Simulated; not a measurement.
**CH3BrFGaO: single points with varied inputs**

Aim: run CH3BrFGaO under a spread of inputs, and see what each costs and gives.

Computed with an electronic-structure code, Gaussian basis. Level: the settings change from run to run.

## 1. The relaxed structure

The geometry comes from an earlier relaxation with PBE0-D4 in a triple-zeta def2 set; it is a stationary point, not always the lowest conformer.

SMILES `[OH][Ga]([F])[CH2]Br`, 8 atoms, charge 0, spin multiplicity 1.

Atoms are counted from 1 here; the program's logs count them from 0.

Bond lengths: O1–Ga2 1.767 Å, O1–H6 0.961 Å, Ga2–F3 1.749 Å, Ga2–C4 1.959 Å, C4–Br5 1.944 Å, C4–H7 1.088 Å, C4–H8 1.088 Å. Angles: Ga2–O1–H6 112.6°, O1–Ga2–F3 113.5°, O1–Ga2–C4 127.5°, F3–Ga2–C4 119.0°, Ga2–C4–Br5 109.7°, Ga2–C4–H7 111.9°, Ga2–C4–H8 111.9°, Br5–C4–H7 107.2°, Br5–C4–H8 107.2°, H7–C4–H8 108.6°.

## 2. B3LYP/def2-TZVPD

Options: atoms shaken by 0.08 Å, D3(BJ) with three-body dispersion.

Contents of in.yaml:

```yaml
crystal:
  periodic: [false, false, false]
  atoms:
    - {symbol: O, position_ang: [-0.109489, 1.230580, 1.942578]}
    - {symbol: Ga, position_ang: [0.458139, -0.118829, 0.712688]}
    - {symbol: F, position_ang: [1.608269, -1.169131, 1.612524]}
    - {symbol: C, position_ang: [0.003991, -0.437204, -1.130383]}
    - {symbol: Br, position_ang: [-1.313238, 0.756843, -1.755073]}
    - {symbol: H, position_ang: [-0.853615, 1.830388, 1.350399]}
    - {symbol: H, position_ang: [0.987294, -0.509959, -1.962723]}
    - {symbol: H, position_ang: [-0.594173, -1.400749, -1.073112]}
basis:
  gaussian: {orbitals: def2-TZVPD}
hamiltonian: {xc: {name: B3LYP}, dispersion: d3bjatm}
output: {forces: true}
```

The run is started by

```console
dft run in.yaml --threads 4 --pin off --events-out ev --progress --plain --max-ram 10444MiB
```

Log:

```text
Functional definition: B3LYP
  name "B3LYP"
  cite "Stephens, Devlin, Chabalowski & Frisch, J. Phys. Chem. 98, 11623 (1994) doi:10.1021/j100096a001"
  cite "Becke, Phys. Rev. A 38, 3098 (1988) doi:10.1103/PhysRevA.38.3098"
  cite "Lee, Yang & Parr, Phys. Rev. B 37, 785 (1988) doi:10.1103/PhysRevB.37.785"
  cite "Vosko, Wilk & Nusair, Can. J. Phys. 58, 1200 (1980) doi:10.1139/p80-159"
  parameter a0 = 0.2
  parameter ax = 0.72
  parameter ac = 0.81
  exchange = (1 - a0 - ax)*slater_x + ax*b88_x + a0*exact_x
  correlation = (1 - ac)*vwn_rpa_c + ac*lyp_c
1583 factors; their error is unknown
mean field evaluation 1: about -128267.1184 eV, gradient 8.5e1 eV
mean field evaluation 2: about -128209.0543 eV, gradient 1.8e2 eV
mean field evaluation 4: about -128279.0924 eV, gradient 1.3e1 eV
mean field evaluation 8: about -128279.3943 eV, gradient 1.1e-1 eV
mean field evaluation 16: about -128279.7779 eV, gradient 3.8e-3 eV
mean field -128279.77794784 eV, -4714.1948884268 hartree, gradient 5.7e-5 eV, S^2 0.000000; 0 other end points of the search recorded, 0 dependent functions left out
the calculation of the forces begins
reference -128279.77826240 eV, -4714.1948999866 hartree; 46, 46 occupied and 209, 209 virtual orbitals, 1583 factors
Total energy: -128280.08313163 eV, -4714.2061037239 hartree
Atom 0 at    -0.109489     1.230580     1.942578 Å, force    -2.631702     0.969514    -4.094297 eV/Å
Atom 1 at     0.458139    -0.118829     0.712688 Å, force     0.603512     1.303008     2.664665 eV/Å
Atom 2 at     1.608269    -1.169131     1.612524 Å, force    -0.559541     0.384312    -0.566031 eV/Å
Atom 3 at     0.003991    -0.437204    -1.130383 Å, force     2.032434    -2.266958    -2.122593 eV/Å
Atom 4 at    -1.313238     0.756843    -1.755073 Å, force    -0.859958     1.279213    -0.607057 eV/Å
Atom 5 at    -0.853615     1.830388     1.350399 Å, force     3.071590    -2.400754     2.541114 eV/Å
Atom 6 at     0.987294    -0.509959    -1.962723 Å, force    -2.998147     0.026295     2.617413 eV/Å
Atom 7 at    -0.594173    -1.400749    -1.073112 Å, force     1.341811     0.705369    -0.433215 eV/Å
Dipole moment:    -0.279195    -0.039560    -0.730038 e Å
```

Wall time 9 s (4 threads of Arm Neoverse V1, shared host); peak memory 0.98 GiB.

Largest force 4.963 eV/Å, dipole 3.76 D.

## 3. PBE-QIDH/cc-pVTZ

Set apart from the defaults: multiplicity 3, the search for lower states set to light.

Contents of in.yaml:

```yaml
crystal:
  periodic: [false, false, false]
  atoms:
    - {symbol: O, position_ang: [-0.132437, 1.204596, 1.803039]}
    - {symbol: Ga, position_ang: [0.437908, -0.137240, 0.804137]}
    - {symbol: F, position_ang: [1.551239, -1.199853, 1.634353]}
    - {symbol: C, position_ang: [-0.039493, -0.525410, -1.056133]}
    - {symbol: Br, position_ang: [-1.284148, 0.818082, -1.708548]}
    - {symbol: H, position_ang: [-0.742874, 1.780435, 1.334637]}
    - {symbol: H, position_ang: [0.829586, -0.504667, -1.710937]}
    - {symbol: H, position_ang: [-0.527681, -1.492943, -1.156348]}
basis:
  gaussian: {orbitals: cc-pVTZ}
magnetization: {spin_polarized: true, initial_magnetization: 2}
hamiltonian: {xc: {name: PBE-QIDH}}
scf: {lower_state_search: light}
output: {forces: true}
```

Same command.

Log:

```text
Functional definition: PBE-QIDH
  name "PBE-QIDH"
  cite "Brémond, Sancho-García, Pérez-Jiménez & Adamo, J. Chem. Phys. 141, 031101 (2014) doi:10.1063/1.4890314"
  cite "Perdew, Burke & Ernzerhof, Phys. Rev. Lett. 77, 3865 (1996) doi:10.1103/PhysRevLett.77.3865"
  parameter a = 3^(-1/3)
  parameter c = 1/3
  exchange = (1 - a)*pbe_x + a*exact_x
  correlation = (1 - c)*pbe_c + c*(mp2_os + mp2_ss)
1342 factors; integrals over basis functions are off by at most 1.3e-3 eV
mean field evaluation 1: about -128216.5143 eV, gradient 4.4e1 eV
mean field evaluation 2: about -128216.6533 eV, gradient 4.4e1 eV
mean field evaluation 4: about -128223.7210 eV, gradient 7.5e0 eV
mean field evaluation 8: about -128224.3151 eV, gradient 1.4e0 eV
mean field evaluation 16: about -128224.5448 eV, gradient 7.7e-2 eV
mean field evaluation 32: about -128224.5451 eV, gradient 1.6e-4 eV
mean field evaluation 64: about -128223.4263 eV, gradient 1.3e0 eV
mean field -128224.54507407 eV, -4712.1651177538 hartree, gradient 6.3e-6 eV, S^2 2.014585; 3 other end points of the search recorded, 0 dependent functions left out
21 core orbitals not correlated: weight in the atoms' cores, before any rotation towards them, 1.000 or more for the frozen orbitals, at most 0.000 for the correlated occupied ones
reference -128224.54508789 eV, -4712.1651182616 hartree; 26, 24 occupied and 171, 173 virtual orbitals, 1342 factors
second order -31.99016892 eV of doubles, -0.00000000 eV of singles
the calculation of the forces begins
Total energy: -128235.20847753 eV, -4712.5569906029 hartree
Atom 0 at    -0.132437     1.204596     1.803039 Å, force    -0.191102     0.057417    -0.367747 eV/Å
Atom 1 at     0.437908    -0.137240     0.804137 Å, force     0.452597    -0.410553     0.379311 eV/Å
Atom 2 at     1.551239    -1.199853     1.634353 Å, force    -0.141106     0.212662     0.033067 eV/Å
Atom 3 at    -0.039493    -0.525410    -1.056133 Å, force     2.512881    -3.177398     0.486456 eV/Å
Atom 4 at    -1.284148     0.818082    -1.708548 Å, force    -3.173058     3.416522    -1.678345 eV/Å
Atom 5 at    -0.742874     1.780435     1.334637 Å, force     0.208309    -0.150787     0.242018 eV/Å
Atom 6 at     0.829586    -0.504667    -1.710937 Å, force     0.366515     0.172348     0.370548 eV/Å
Atom 7 at    -0.527681    -1.492943    -1.156348 Å, force    -0.035036    -0.120211     0.534692 eV/Å
Dipole moment:    -0.345379     0.144465    -0.588614 e Å
```

Wall time 72 s (4 threads of Arm Neoverse V1, shared host); peak memory 1.2 GiB.

Largest force 4.956 eV/Å, dipole 3.35 D, ⟨S²⟩ 2.015.

## 4. BHLYP/aug-cc-pVTZ

Set apart from the defaults: multiplicity 3, atoms shaken by 0.08 Å, D3(BJ) with three-body dispersion, the search for lower states set to light.

Contents of in.yaml:

```yaml
crystal:
  periodic: [false, false, false]
  atoms:
    - {symbol: O, position_ang: [-0.170676, 1.167786, 1.916882]}
    - {symbol: Ga, position_ang: [0.490064, -0.182193, 0.996711]}
    - {symbol: F, position_ang: [1.527413, -1.270492, 1.606661]}
    - {symbol: C, position_ang: [-0.092813, -0.598335, -0.993002]}
    - {symbol: Br, position_ang: [-1.344470, 0.692057, -1.674464]}
    - {symbol: H, position_ang: [-0.746810, 1.729187, 1.260658]}
    - {symbol: H, position_ang: [0.978072, -0.466025, -1.484355]}
    - {symbol: H, position_ang: [-0.687193, -1.626938, -1.034967]}
basis:
  gaussian: {orbitals: aug-cc-pVTZ}
magnetization: {spin_polarized: true, initial_magnetization: 2}
hamiltonian: {xc: {name: BHLYP}, dispersion: d3bjatm}
scf: {lower_state_search: light}
output: {forces: true}
```

Launched as before.

Log:

```text
Functional definition: BHLYP
  name "BHLYP"
  cite "Becke, J. Chem. Phys. 98, 1372 (1993) doi:10.1063/1.464304"
  cite "Becke, Phys. Rev. A 38, 3098 (1988) doi:10.1103/PhysRevA.38.3098"
  cite "Lee, Yang & Parr, Phys. Rev. B 37, 785 (1988) doi:10.1103/PhysRevB.37.785"
  parameter a = 0.5
  exchange = (1 - a)*b88_x + a*exact_x
  correlation = lyp_c
1876 factors; their error is unknown
mean field evaluation 1: about -128259.7897 eV, gradient 5.3e1 eV
mean field evaluation 2: about -128231.5893 eV, gradient 9.3e1 eV
mean field evaluation 4: about -128270.3195 eV, gradient 5.5e0 eV
mean field evaluation 8: about -128270.6085 eV, gradient 4.2e-1 eV
mean field evaluation 16: about -128271.5248 eV, gradient 1.1e-2 eV
mean field evaluation 32: about -128271.5249 eV, gradient 6.5e-5 eV
mean field -128271.52486770 eV, -4713.8915933258 hartree, gradient 2.1e-5 eV, S^2 2.009911; 6 other end points of the search recorded, 0 dependent functions left out
the calculation of the forces begins
reference -128271.52507522 eV, -4713.8916009520 hartree; 47, 45 occupied and 278, 280 virtual orbitals, 1876 factors
Total energy: -128271.78759283 eV, -4713.9012482963 hartree
Atom 0 at    -0.170676     1.167786     1.916882 Å, force    -2.330021     2.087423    -2.153896 eV/Å
Atom 1 at     0.490064    -0.182193     0.996711 Å, force    -1.635258     2.995812    -0.905333 eV/Å
Atom 2 at     1.527413    -1.270492     1.606661 Å, force     2.800562    -3.285161     1.909020 eV/Å
Atom 3 at    -0.092813    -0.598335    -0.993002 Å, force    -0.002552    -2.310183    -2.492844 eV/Å
Atom 4 at    -1.344470     0.692057    -1.674464 Å, force    -0.501649     0.823214    -0.382766 eV/Å
Atom 5 at    -0.746810     1.729187     1.260658 Å, force     1.844672    -1.667186     2.391707 eV/Å
Atom 6 at     0.978072    -0.466025    -1.484355 Å, force    -2.088219    -0.474497     1.209994 eV/Å
Atom 7 at    -0.687193    -1.626938    -1.034967 Å, force     1.912464     1.830578     0.424120 eV/Å
Dipole moment:    -0.373424    -0.013739    -0.643638 e Å
```

Run time: 75 s. Hardware: 4 threads of Arm Neoverse V1, shared host; peak memory 2.6 GiB.

Largest force 4.720 eV/Å, dipole 3.57 D, ⟨S²⟩ 2.010.

## 5. rPW86-PBE/x2c-TZVPPall

Set apart from the defaults: coordinates scaled by 1.25, density fitting with def2-universal-jkfit, finite nuclei, high accuracy.

Contents of in.yaml:

```yaml
crystal:
  periodic: [false, false, false]
  atoms:
    - {symbol: O, position_ang: [-0.165546, 1.505745, 2.253798]}
    - {symbol: Ga, position_ang: [0.547385, -0.171549, 1.005171]}
    - {symbol: F, position_ang: [1.939049, -1.499816, 2.042941]}
    - {symbol: C, position_ang: [-0.049366, -0.656762, -1.320166]}
    - {symbol: Br, position_ang: [-1.605186, 1.022603, -2.135685]}
    - {symbol: H, position_ang: [-0.928593, 2.225544, 1.668296]}
    - {symbol: H, position_ang: [1.036983, -0.630834, -2.138671]}
    - {symbol: H, position_ang: [-0.659602, -1.866179, -1.445435]}
basis:
  gaussian: {orbitals: x2c-TZVPPall, fitting: {mean_field: def2-universal-jkfit}, nuclear_model: gaussian}
hamiltonian: {xc: {name: rPW86-PBE}}
accuracy: high
```

The command is unchanged.

Log:

```text
Functional definition: rPW86-PBE
  name "rPW86-PBE"
  cite "Murray, Lee & Langreth, J. Chem. Theory Comput. 5, 2754 (2009) doi:10.1021/ct900365q"
  cite "Perdew, Burke & Ernzerhof, Phys. Rev. Lett. 77, 3865 (1996) doi:10.1103/PhysRevLett.77.3865"
  parent pbe
  exchange = rpw86_x
  correlation = pbe_c
815 factors; integrals over basis functions are off by at most 1.7e0 eV
mean field evaluation 1: about -129709.5275 eV, gradient 1.0e2 eV
mean field evaluation 2: about -129473.0920 eV, gradient 3.0e2 eV
mean field evaluation 4: about -129710.9000 eV, gradient 8.4e1 eV
mean field evaluation 8: about -129721.7791 eV, gradient 5.3e1 eV
mean field evaluation 16: about -129728.6636 eV, gradient 1.9e-8 eV
mean field -129728.66362739 eV, -4767.4404550602 hartree, gradient 6.0e-8 eV, S^2 0.000000; 0 other end points of the search recorded, 0 dependent functions left out
reference -129728.66364193 eV, -4767.4404555943 hartree; 46, 46 occupied and 185, 185 virtual orbitals, 815 factors
Total energy: -129728.66364193 eV, -4767.4404555943 hartree
Relativity: scalar
```

Run time: 12 s. Hardware: 4 threads of Arm Neoverse V1, shared host; peak memory 0.51 GiB.

(Part 1 of 2 ends here.)
